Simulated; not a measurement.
# TiO2: symmetry broken, then relaxed

Aim: for TiO2, disturb the structure and relax it again.

Method: DFT r2SCAN+U, scalar-relativistic, plane waves, PAW.

**1. The system as given**

Symmetry: P4_2/mnm, No. 136, tetragonal system. Conventional cell: a = 4.597 Å, b = 4.597 Å, c = 2.993 Å, α = 90.00°, β = 90.00°, γ = 90.00°. Ti (site symmetry mmm) has 6 O at 1.96 to 1.98 Å in its first shell of neighbours. O (site symmetry m2m) has 3 Ti at 1.96 to 1.98 Å in its first shell of neighbours.

Coordinates:

```
Ti O
1.0
    -2.99328    3.25068    3.25067
     2.99328   -3.25068    3.25067
     2.99328    3.25068   -3.25067
Ti O
4 8
Cartesian
  2.9933 1.6253 1.6254
  0.0000 1.6253 1.6253
  1.4966 1.6253 -1.6253
  1.4966 -1.6253 1.6253
  1.4967 1.6253 0.3586
  2.9933 2.8921 -1.6254
  4.4899 1.6253 0.3586
  0.0000 3.6093 1.6253
  2.9933 -0.3586 1.6254
  0.0000 0.3586 4.8760
  -1.4966 1.6253 2.8921
  1.4966 1.6253 2.8921
```

It goes back to an entry of the Materials Project, which need not be the stable form.

It is the result of an earlier relaxation at this level (volume 10.54 Å³/atom; gap on the mesh: 2.70 eV).

**2. Zero of the scan**

The input, input.yaml:

```yaml
crystal:
  lattice:
    - [-2.993279752, 3.2506764883, 3.2506731986]
    - [2.993279752, -3.2506764883, 3.2506731986]
    - [2.993279752, 3.2506764883, -3.2506731986]
  atoms:
    - { symbol: Ti, position: [0.5000053441, 0.7500053441, 0.75] }
    - { symbol: Ti, position: [0.4999946559, 0.2499946559, 0.25] }
    - { symbol: Ti, position: [0.0, 0.0, 0.5] }
    - { symbol: Ti, position: [0.0, 0.5, 0.0] }
    - { symbol: O, position: [0.3051562339, 0.3051622686, 0.5000060347] }
    - { symbol: O, position: [0.194839452, 0.2499956249, 0.9448438272] }
    - { symbol: O, position: [0.3051562339, 0.8051501992, 0.9999939653] }
    - { symbol: O, position: [0.8051517977, 0.2499956249, 0.5551561728] }
    - { symbol: O, position: [0.1948482023, 0.7500043751, 0.4448438272] }
    - { symbol: O, position: [0.805160548, 0.7500043751, 0.0551561728] }
    - { symbol: O, position: [0.6948437661, 0.1948498008, 6.0347e-06] }
    - { symbol: O, position: [0.6948437661, 0.6948377314, 0.4999939653] }
basis:
  ecutwfc: 500
kpoints:
  mp_grid: { grid: [6, 6, 6] }
hamiltonian:
  xc: r2scan
  hubbard: { sites: [{ species: Ti, l: d, u_eff: 4.0 }] }
scf:
  occupations: { method: gaussian, width: 0.05 }
output:
  forces: true
  stress: true
  eigenvalues: true
```

Run with:

```bash
$ dft run input.yaml --threads 2 --pin off --max-ram 5120MiB --backend cpu --events-out ev --progress --plain --runs-dir out
```

Standard output, cut to the lines that bear on the results:

```text
Warning: the atoms were moved onto the symmetric positions of the space group found under crystal.symmetry.tolerance 1.0e-5 (fractional; no operation is sought that the atoms, as they stand in a round, miss by more than twice it, and no atom is moved by as much as it), and the run uses [...]
Warning: RAYON_NUM_THREADS=2 ignored (pool sized by the plan → 2); use --threads N
Ti: projections on atomic orbitals take those of the free atom [Ne] 3s2 3p6 3d2 4s2, of charge +0.00 (hamiltonian.pseudopotentials.projection_atoms); the dataset's partial waves leave at most 4.1e-7 of an orbital's norm unspanned inside its sphere
O: projections on atomic orbitals take those of the free atom [He] 2s2 2p4, of charge +0.00 (hamiltonian.pseudopotentials.projection_atoms); the dataset's partial waves leave at most 1.9e-8 of an orbital's norm unspanned inside its sphere
[...]
SCF converged after 9 iterations
Free energy (F): -14572.412645 eV
[...]
E sigma→0 (E₀):  -14572.412645 eV
Fermi energy:    10.335516 eV
[...]
--- Forces (eV/Å), atoms counted from 1 ---
  atom   1  Ti     0.00000000     0.00000000     0.00000000
  atom   2  Ti     0.00000000     0.00000000     0.00000000
  atom   3  Ti    -0.00000000    -0.00000000     0.00000000
  atom   4  Ti    -0.00000000    -0.00000000     0.00000000
  atom   5  O     -0.00000000    -0.00000000     0.00109423
  atom   6  O      0.00000000    -0.00109423    -0.00000000
  atom   7  O      0.00000000    -0.00000000     0.00109423
  atom   8  O     -0.00000000     0.00109423     0.00000000
[...]
--- Stress (GPa, compression-positive) ---
       -0.013665      -0.000000      -0.000000
       -0.000000       0.005575      -0.000000
       -0.000000      -0.000000       0.005575
  P = ⅓ Tr σ = -0.0008 GPa (-0.008 kbar)
--- Band table (eV; the first three rows and the last of 30) ---
[...]
Occupation matrices written to <dir>
```

It took 15 s on 2 threads of Intel Xeon Platinum 8488C (Sapphire Rapids), shared host; peak memory 1.2 GiB.

Reference values: F = -14572.4126 eV; pressure 0.00 GPa; largest force 0.001 eV/Å; gap on the mesh 2.70 eV.

**3. The disturbance**

Atom 1 moved 0.45 Å. Displacements in the unstrained cell, with the mean shift removed:

```
atom  ux (Å)  uy (Å)  uz (Å)
 Ti1   0.021   0.298  -0.284
 Ti2  -0.002  -0.027   0.026
 Ti3  -0.002  -0.027   0.026
 Ti4  -0.002  -0.027   0.026
  O5  -0.002  -0.027   0.026
  O6  -0.002  -0.027   0.026
  O7  -0.002  -0.027   0.026
  O8  -0.002  -0.027   0.026
  O9  -0.002  -0.027   0.026
 O10  -0.002  -0.027   0.026
 O11  -0.002  -0.027   0.026
 O12  -0.002  -0.027   0.026
```

**4. Single point of the disturbed structure**

The input, input.yaml:

```yaml
crystal:
  lattice:
    - [-2.993279752, 3.2506748435, 3.2506748435]
    - [2.993279752, -3.2506748435, 3.2506748435]
    - [2.993279752, 3.2506748435, -3.2506748435]
  atoms:
    - { symbol: Ti, position: [0.5021014433, 0.7097213433, 0.7993126292] }
    - { symbol: Ti, position: [0.4998089597, 0.2536616961, 0.2455170337] }
    - { symbol: Ti, position: [-0.0001910403, 0.0036616961, 0.4955170337] }
    - { symbol: Ti, position: [-0.0001910403, 0.5036616961, -0.0044829663] }
    - { symbol: O, position: [0.3049651631, 0.3088178994, 0.4955170337] }
    - { symbol: O, position: [0.1946527563, 0.2536616961, 0.9403608303] }
    - { symbol: O, position: [0.3049651631, 0.8088178994, 0.9955170337] }
    - { symbol: O, position: [0.8049651631, 0.2536616961, 0.5506732371] }
    - { symbol: O, position: [0.1946527563, 0.7536616961, 0.4403608303] }
    - { symbol: O, position: [0.8049651631, 0.7536616961, 0.0506732371] }
    - { symbol: O, position: [0.6946527563, 0.1985054927, -0.0044829663] }
    - { symbol: O, position: [0.6946527563, 0.6985054927, 0.4955170337] }
basis:
  ecutwfc: 500
kpoints:
  mp_grid: { grid: [6, 6, 6] }
hamiltonian:
  xc: r2scan
  hubbard: { sites: [{ species: Ti, l: d, u_eff: 4.0 }] }
scf:
  occupations: { method: gaussian, width: 0.05 }
output:
  forces: true
  stress: true
  eigenvalues: true
  write_density: true
  write_potential: true
  elf: true
  volumetric_format: npy
```

Run with:

```bash
$ dft run input.yaml --threads 2 --pin off --max-ram 5120MiB --backend cpu --events-out ev --progress --plain --runs-dir out
```

Standard output:

```text
Warning: RAYON_NUM_THREADS=2 ignored (pool sized by the plan → 2); use --threads N
Ti: projections on atomic orbitals take those of the free atom [Ne] 3s2 3p6 3d2 4s2, of charge +0.00 (hamiltonian.pseudopotentials.projection_atoms); the dataset's partial waves leave at most 4.1e-7 of an orbital's norm unspanned inside its sphere
O: projections on atomic orbitals take those of the free atom [He] 2s2 2p4, of charge +0.00 (hamiltonian.pseudopotentials.projection_atoms); the dataset's partial waves leave at most 1.9e-8 of an orbital's norm unspanned inside its sphere
Engine: dft, x86_64-unknown-linux-gnu
Pseudopotentials: kind: paw
Pseudopotential: Ti, paw, valence charge 12, recommended cutoff 500 eV (meta_gga), Ti.paw
Pseudopotential: O, paw, valence charge 6, recommended cutoff 500 eV (meta_gga), O.paw
Functional definition: r2SCAN
  parameter k0 = 0.174
  parameter k1 = 0.065
  parameter a1 = 4.9479
  exchange = r2scan_x(k0 = k0, k1 = k1, a1 = a1)
  correlation = r2scan_c
Crystal: 12 atoms, lattice volume = 126.519 Å³
Basis set: ecut = 500 eV, 3167 PW (Γ), exchange–correlation on 180×180×180 points (64 copies of the dense FFT grid, shifted against one another)
Bands: 60, of which v1, the nominal top of the filled ones, is band 48 counted from 1 (47 counted from 0)
Symmetry: 1 space group operations
Space group: P1 (ITA 1), of the structure as read, at distance tolerance 5.0e-5 Å
k-points: 112 of 216 (time reversal used)
Non-local potential: Ti, projectors of the file, l = 0: 3, l = 1: 2, l = 2: 3, l = 3: 1
Non-local potential: O, projectors of the file, l = 0: 2, l = 1: 2, l = 2: 1
PAW form: soft (Blöchl's): semilocal exchange-correlation on the pseudo side does not see the compensation charge
PAW frozen core: Ti, regenerated for the run's functional (the file was generated under x = pbe(κ = 0.804, μ = 0.2195149727645171), c = pbe(β = 0.06672455060314922))
PAW frozen core: O, regenerated for the run's functional (the file was generated under x = pbe(κ = 0.804, μ = 0.2195149727645171), c = pbe(β = 0.06672455060314922))
PAW one-centre angular grid: Ti, 590 points (default); XC on 160 Gauss nodes
PAW one-centre angular grid: O, 302 points (default); XC on 160 Gauss nodes
Initial density: superposition of atomic densities (chi_scale 0.1, normalization cell, long waves of neutral atoms under a Hubbard term (reshape's long-wave potential 0.01 eV rms, cloud 2.26 Å wide))
Initial wavefunctions: pseudopotential atomic-orbital guess
Functional: x = r2scan, c = r2scan; τ floored in thin density (d = 2e-4 eV/Å³)
SCF iter   1: F=—  HF=-14572.105452 eV  |F-HF|=—  |Δ(HF+E_count)|=         —  Δρ=1.09e-1  dr2=1.56e1  dr2_τ=2.22e0  ethr=3.10e-3  ⟨swp⟩=5.0  Hψ=24993  notcnv=0
preconditioner: auto → Resta (q_TF=auto, 2.606 Å⁻¹)  ε∞=6.2  [insulator: Δε(μ)=3.498 eV  Ē_g=11.608 eV  σ=0.050 eV  W_gap=1.00  n_scr=42 (ndim 8)  ℏωp=26.4 eV  f_vac=0.000  D(μ)=0.00/eV (n_scr^D=0)  ε∞_Penn≈6.2]
SCF iter   2: F=—  HF=-14570.462754 eV  |F-HF|=—  |Δ(HF+E_count)|=    1.64e0  Δρ=5.10e-2  dr2=1.66e0  dr2_τ=7.72e-1  ethr=3.10e-3  ⟨swp⟩=3.0  Hψ=14410  notcnv=0  defer=467
SCF iter   3: F=—  HF=-14570.725847 eV  |F-HF|=—  |Δ(HF+E_count)|=   2.63e-1  Δρ=2.61e-2  dr2=5.88e-1  dr2_τ=4.11e-2  ethr=1.73e-3  ⟨swp⟩=2.8  Hψ=9587  notcnv=0  defer=467
SCF iter   4: F=—  HF=-14570.907728 eV  |F-HF|=—  |Δ(HF+E_count)|=   1.82e-1  Δρ=1.69e-2  dr2=2.87e-1  dr2_τ=3.01e-2  ethr=6.12e-4  ⟨swp⟩=2.1  Hψ=11399  notcnv=0  defer=541
SCF iter   5: F=—  HF=-14570.892815 eV  |F-HF|=—  |Δ(HF+E_count)|=   1.49e-2  Δρ=4.21e-3  dr2=2.29e-2  dr2_τ=1.41e-3  ethr=2.99e-4  ⟨swp⟩=2.5  Hψ=10649  notcnv=0  defer=541
SCF iter   6: F=—  HF=-14570.891489 eV  |F-HF|=—  |Δ(HF+E_count)|=   1.33e-3  Δρ=1.06e-3  dr2=1.60e-3  dr2_τ=1.43e-4  ethr=2.39e-5  ⟨swp⟩=2.8  Hψ=12098  notcnv=0  defer=549
SCF iter   7: F=—  HF=-14570.891781 eV  |F-HF|=—  |Δ(HF+E_count)|=   2.92e-4  Δρ=7.64e-4  dr2=7.05e-4  dr2_τ=7.27e-5  ethr=1.67e-6  ⟨swp⟩=2.0  Hψ=9195  notcnv=0  defer=549
SCF iter   8: F=—  HF=-14570.891687 eV  |F-HF|=—  |Δ(HF+E_count)|=   9.34e-5  Δρ=2.40e-4  dr2=7.42e-5  dr2_τ=6.90e-6  ethr=7.35e-7  ⟨swp⟩=2.0  Hψ=8971  notcnv=0  defer=549
SCF iter   9: F=—  HF=-14570.891813 eV  |F-HF|=—  |Δ(HF+E_count)|=   1.25e-4  Δρ=1.18e-4  dr2=1.94e-5  dr2_τ=1.34e-6  ethr=7.73e-8  ⟨swp⟩=2.0  Hψ=9834  notcnv=0  defer=549
SCF iter  10: F=—  HF=-14570.891810 eV  |F-HF|=—  |Δ(HF+E_count)|=   2.09e-6  Δρ=4.46e-5  dr2=2.58e-6  dr2_τ=1.54e-7  ethr=2.02e-8  ⟨swp⟩=2.0  Hψ=9187  notcnv=0  defer=549
SCF iter  11: F=—  HF=-14570.891810 eV  |F-HF|=—  |Δ(HF+E_count)|=   2.34e-7  Δρ=1.47e-5  dr2=2.42e-7  dr2_τ=3.86e-8  ethr=2.69e-9  ⟨swp⟩=2.0  Hψ=9643  notcnv=0  defer=549
SCF iter  12: F=-14570.891810 eV  HF=-14570.891810 eV  |F-HF|=7.54e-9  |Δ(HF+E_count)|=   2.73e-8  Δρ=3.99e-6  dr2=2.04e-8  dr2_τ=3.13e-9  ethr=1.04e-10  ⟨swp⟩=15.9  Hψ=45868  notcnv=0
SCF 1 converged in 12 iterations: F = -14570.891810 eV  dr2 = 2.04e-8
SCF converged after 12 iterations
Free energy (F): -14570.891810 eV
Harris-Foulkes:  -14570.891810 eV  (|F-HF|=7.54e-9)
Internal energy: -14570.891810 eV  (E = F + TS)
E sigma→0 (E₀):  -14570.891810 eV
Fermi energy:    10.527235 eV
--- Per-component energies (eV) ---
  E_band       = -900.936185
  E_kinetic    = 2505.071155
  E_local      = -6242.052050  (includes V_loc(G=0)·N_el)
  E_nonlocal   = 380.084186
  E_hartree    = 2368.695889
  E_xc         = -967.274042
  E_vxc        = -1388.515150  (∫ρ·V_xc dr)
  E_hubbard    = 12.479264  (on-site DFT+U / exact-exchange correction)
  E_vhub       = 8.737551  (the Hubbard potential's part of the band-sum identity)
  E_paw        = -5493.275115  (= ΣΔE_a)
  E_vpaw       = -993.024424  (= ΣTr[D̂ρ^β])
  E_aug_tail   = 0.009394  (compensation charges beyond the density's cutoff)
  E_vtau       = 91.359668  (kinetic-family band-sum trace: ∫τ·v_τ [+ j·A + Jᵃ·Aᵃ] dr)
  E_ewald      = -7133.361136
  E_core_change = -1.269356  (= ΣΔE_core)
  E_smearing   = -0.000000  (= −TS)
  E_closure    = -0.000000  (closes the sum)
  Σ components = -14570.891810   (vs F -14570.891810, Δ=0.00e0)
--- Forces (eV/Å), atoms counted from 1 ---
  atom   1  Ti    -0.75840324    -6.49691245     3.51693556
  atom   2  Ti     0.37180334    -0.01697654     2.42382083
  atom   3  Ti     0.15033472     2.13050430    -1.83511705
  atom   4  Ti    -0.14341485     2.12122931    -1.95639226
  atom   5  O     -0.66306475     0.08307392    -1.06126038
  atom   6  O      0.02309146    -0.28806420     0.32442152
  atom   7  O      1.14596125    -0.01194742    -1.37639125
  atom   8  O      0.01147919    -0.20916159     0.10516296
  atom   9  O     -0.02764130    -1.14263779     0.03363121
  atom  10  O     -0.02894784     3.38186878     0.60255072
  atom  11  O      0.26774445     0.23565707    -0.43663941
  atom  12  O     -0.34894692     0.21336015    -0.34072895
  max |Σ_I F_I| component: 6.49e-6 eV/Å
--- Stress (GPa, compression-positive) ---
        4.484536      -0.431572      -0.673014
       -0.431572      11.229916       3.988081
       -0.673012       3.988083       0.099208
  P = ⅓ Tr σ = 5.2712 GPa (52.712 kbar)
--- Band table (eV; the first three rows and the last of 112) ---
  k-point 0: bands = ["-51.3049", "-51.2469", "-51.2287", "-50.9412", "-26.7212", "-26.5266", "-26.4650", "-26.4325", "-26.4127", "-26.3484", "-26.3283", "-26.3008", "-26.2955", "-26.2158", "-26.1026", "-26.0534", "-10.6648", "-9.7680", "-9.3946", "-9.1016", "-8.7756", "-8.1623", "-8.0796", "-7.8359", "3.0285", "3.4009", "3.5207", "3.7941", "3.9586", "4.2154", "4.5720", "4.6591", "4.8264", "5.0618", "5.4571", "6.0231", "6.2425", "6.3785", "6.4694", "6.8080", "7.2233", "7.5622", "8.0785", "8.1891", "8.3075", "8.5728", "8.6708", "9.3367", "11.8243", "12.0818", "12.1130", "12.2540", "12.2953", "12.4863", "12.6259", "12.9044", "12.9166", "13.1662", "13.2583", "13.6849"]
  k-point 1: bands = ["-51.3038", "-51.2483", "-51.2288", "-50.9415", "-26.6997", "-26.5091", "-26.4574", "-26.4318", "-26.4189", "-26.3538", "-26.3231", "-26.3046", "-26.2955", "-26.2341", "-26.1223", "-26.0546", "-10.5771", "-9.7707", "-9.4191", "-9.0967", "-8.8043", "-8.1813", "-8.1051", "-7.8574", "3.1865", "3.4663", "3.5141", "3.8458", "4.0422", "4.2068", "4.5484", "4.6670", "4.8426", "5.1509", "5.4934", "6.1164", "6.1706", "6.4521", "6.5506", "6.7390", "7.1752", "7.4533", "7.7579", "8.0325", "8.1958", "8.4019", "8.5432", "9.2280", "11.9850", "12.0830", "12.1610", "12.2582", "12.3827", "12.5466", "12.6122", "12.8678", "13.0160", "13.1569", "13.2889", "13.8082"]
  k-point 2: bands = ["-51.3012", "-51.2514", "-51.2290", "-50.9423", "-26.6425", "-26.4869", "-26.4639", "-26.4217", "-26.3990", "-26.3652", "-26.3225", "-26.3159", "-26.2920", "-26.2739", "-26.1700", "-26.0556", "-10.3795", "-9.7537", "-9.4984", "-9.0831", "-8.8777", "-8.2144", "-8.1638", "-7.9017", "3.4694", "3.5688", "3.6795", "3.9477", "4.0771", "4.2984", "4.6007", "4.6917", "4.9351", "5.3540", "5.5953", "5.7871", "6.2290", "6.4244", "6.7446", "6.8440", "6.9248", "7.1227", "7.3596", "7.6320", "7.9291", "8.1348", "8.3950", "9.0121", "11.9520", "12.1209", "12.3269", "12.4135", "12.5869", "12.6463", "12.7710", "12.8621", "13.0455", "13.1274", "13.4155", "13.6866"]
  k-point 111: bands = ["-51.3009", "-51.2447", "-51.2271", "-50.9391", "-26.7181", "-26.5270", "-26.4775", "-26.4437", "-26.4097", "-26.3482", "-26.3291", "-26.2970", "-26.2889", "-26.2151", "-26.1048", "-26.0498", "-10.2729", "-9.8778", "-9.3999", "-9.2654", "-8.7788", "-8.2361", "-8.1070", "-7.9757", "3.0944", "3.3226", "3.6704", "3.9889", "4.4281", "4.6323", "4.8008", "5.0472", "5.2238", "5.5429", "5.7319", "5.8348", "6.2070", "6.3125", "6.6288", "6.7274", "6.7725", "7.1093", "7.4337", "7.6833", "7.7943", "7.8405", "7.9182", "8.1697", "11.7178", "12.0867", "12.2542", "12.3659", "12.6492", "12.7053", "12.8575", "12.9361", "13.2235", "13.3899", "13.5622", "13.7394"]
Occupation matrices written to <dir>
```

It took 83 s on 2 threads of Intel Xeon Platinum 8488C (Sapphire Rapids), shared host; peak memory 1.9 GiB.

Density in a lattice plane of the grid's cell (edges 5.49 and 5.49 Å, at 0.254 of the third edge), which holds Ti and O.

Values in e/Å³, 12 rows by 12 columns:
```
0.34 2.22 6.63 4.81 0.77 0.13 0.14 0.63 1.76 1.34 0.43 0.19
0.33 1.27 2.44 1.13 0.23 0.06 0.07 0.18 0.30 0.25 0.19 0.18
0.24 0.35 0.39 0.21 0.09 0.05 0.04 0.05 0.08 0.18 0.32 0.31
0.32 0.18 0.19 0.22 0.25 0.16 0.06 0.05 0.20 0.92 2.02 1.12
0.36 0.19 0.38 1.11 1.48 0.57 0.13 0.12 0.70 4.44 6.42 2.21
0.20 0.22 1.15 4.85 4.60 1.03 0.19 0.22 1.22 5.21 4.93 1.10
0.09 0.26 1.59 4.82 3.01 0.70 0.51 0.64 0.79 1.34 0.82 0.23
0.05 0.16 0.61 1.11 0.73 1.77 5.59 4.20 0.70 0.25 0.14 0.06
0.04 0.06 0.14 0.19 0.57 5.89 9.85 6.08 0.60 0.19 0.13 0.06
0.05 0.05 0.11 0.21 0.71 4.70 6.38 2.14 0.68 0.93 0.54 0.16
0.08 0.19 0.66 1.10 0.74 0.79 0.69 0.71 2.66 4.43 1.52 0.27
0.18 0.94 4.34 4.84 1.20 0.23 0.20 1.04 4.69 5.15 1.26 0.24
```
Columns run along the first of these edges and rows up along the second, over one cell in 12 and 12 even steps from the bottom left corner. Atoms in the plane (fractional): Ti at (0.50, 0.25), O at (0.19, 0.94), O at (0.80, 0.55).

ELF in the same plane.

Ten even steps from '0' (0.01) to '9' (0.83):
```
389854799620279999997300
489866998410268999962000
379999996200146787410000
257899752000013332100000
123444210000000000123321
100000012221000024788874
300001357753100268999997
410025899985201489976898
300269999997202699745898
201699878996102699868997
014899778983001479999974
015999999832333237998631
015899997336777522443100
003678752376347620000000
000122202662016620122100
000000002663257425777531
000123312577774369999852
003578863244423799999962
037999997310137987799851
169987899620279986899720
```
Columns run along the first of these edges and rows up along the second, over one cell in 24 and 20 even steps from the bottom left corner. Atoms in the plane (fractional): Ti at (0.50, 0.25), O at (0.19, 0.94), O at (0.80, 0.55).

Both are smooth fields of the valence electrons: close to the nuclei they are not physical.

Outside the cores ELF peaks at 0.85 in the shell around O, 0.6 Å from O; 0.84 beside O, off the lines to its neighbours, 0.6 Å from O.

[end of part 1 of 3]
